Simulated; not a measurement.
# NaWF3: from a guess to a relaxed structure

The task: take a trial cell of NaWF3 to zero force and stress.

Method: DFT PBE, scalar-relativistic, plane waves, PAW.

1 further run of the same task is left out (set aside as unsound or not needed).

### Step 1. Starting point

The structure is cubic, space group Pm-3m (No. 221). The conventional cell has a = 4.202 Å, b = 4.202 Å, c = 4.202 Å, α = 90.00°, β = 90.00°, γ = 90.00°. Na (site symmetry m-3m) is surrounded by 6 F at 2.10 Å. W (site symmetry m-3m) is surrounded by 12 F at 2.97 Å. F (site symmetry 4/mmm) has 2 Na at 2.10 Å and 4 W at 2.97 Å as nearest neighbours.

Coordinates:

```cif
data_structure
_symmetry_space_group_name_H-M 'P 1'
_symmetry_Int_Tables_number 1
_cell_length_a 4.2018
_cell_length_b 4.2018
_cell_length_c 4.2018
_cell_angle_alpha 90.000
_cell_angle_beta 90.000
_cell_angle_gamma 90.000
_cell_volume 74.18
loop_
_atom_site_label
_atom_site_type_symbol
_atom_site_fract_x
_atom_site_fract_y
_atom_site_fract_z
_atom_site_occupancy
Na1 Na 0.50000 0.50000 0.50000 1
W1 W 0.00000 0.00000 0.00000 1
F1 F 0.00000 0.50000 0.50000 1
F2 F 0.50000 0.50000 0.00000 1
F3 F 0.50000 0.00000 0.50000 1
```

The cell is invented: species swapped into a database cell of Eu3InO (Pm-3m, No. 221), with F on the Eu sites, W on the In sites and Na on the O sites. Lengths come from tabulated atomic sizes and are only a guess.

### Step 2. A first look at the guess

File input.yaml:

```yaml
crystal:
  lattice:
    - [4.20178095, 0.0, 0.0]
    - [0.0, 4.20178095, 0.0]
    - [0.0, 0.0, 4.20178095]
  atoms:
    - { symbol: Na, position: [0.5, 0.5, 0.5] }
    - { symbol: W, position: [0.0, 0.0, 0.0] }
    - { symbol: F, position: [0.0, 0.5, 0.5] }
    - { symbol: F, position: [0.5, 0.5, 0.0] }
    - { symbol: F, position: [0.5, 0.0, 0.5] }
basis:
  ecutwfc: 420
kpoints:
  mp_grid: { grid: [4, 4, 4] }
hamiltonian:
  xc: pbe
scf:
  occupations: { method: gaussian, width: 0.1 }
  lower_state_search: "off"
output:
  forces: true
  stress: true
  eigenvalues: true
```

On the command line:

```
$ dft run input.yaml --threads 1 --pin off --max-ram 2048MiB --backend cpu --events-out ev --progress --plain --runs-dir out
```

Standard output, shortened:

```text
[...]
SCF converged after 8 iterations
Free energy (F): -14289.679617 eV
[...]
E sigma→0 (E₀):  -14289.647213 eV
Entropy (-TS):   -0.064806 eV (-12.961 meV/atom)
Fermi energy:    6.311134 eV
[...]
--- Forces (eV/Å), atoms counted from 1 ---
  atom   1  Na     0.00000000    -0.00000000     0.00000000
  atom   2  W      0.00000000     0.00000000    -0.00000000
  atom   3  F      0.00000000     0.00000000     0.00000000
  atom   4  F     -0.00000000    -0.00000000    -0.00000000
  atom   5  F     -0.00000000    -0.00000000     0.00000000
[...]
--- Stress (GPa, compression-positive) ---
       -8.744828       0.000000       0.000000
        0.000000      -8.744828       0.000000
        0.000000       0.000000      -8.744828
  P = ⅓ Tr σ = -8.7448 GPa (-87.448 kbar)
--- Band table (eV; the first three rows and the last of 10) ---
  k-point 0: bands = ["-68.9509", "-42.3051", "-33.0844", "-33.0844", "-33.0844", "-16.2919", "-15.8821", "-15.8821", "-14.3000", "-14.3000", "-14.3000", "1.7271", "1.7271", "1.7271", "2.6515", "2.6515", "2.6515", "3.2033", "3.2033", "3.2033", "4.9426", "5.4760", "5.4760", "6.2610", [...]
[...]
```

Run time: 1.4 s. Hardware: 1 thread of Arm Neoverse V2, shared host; peak memory 0.3 GiB.

Read-out: pressure -8.7 GPa, largest force 0.00 eV/Å, gap on this mesh none (metal). A guess like this is first relaxed loosely on the coarse mesh.

(Part 1 of 3 ends here.)
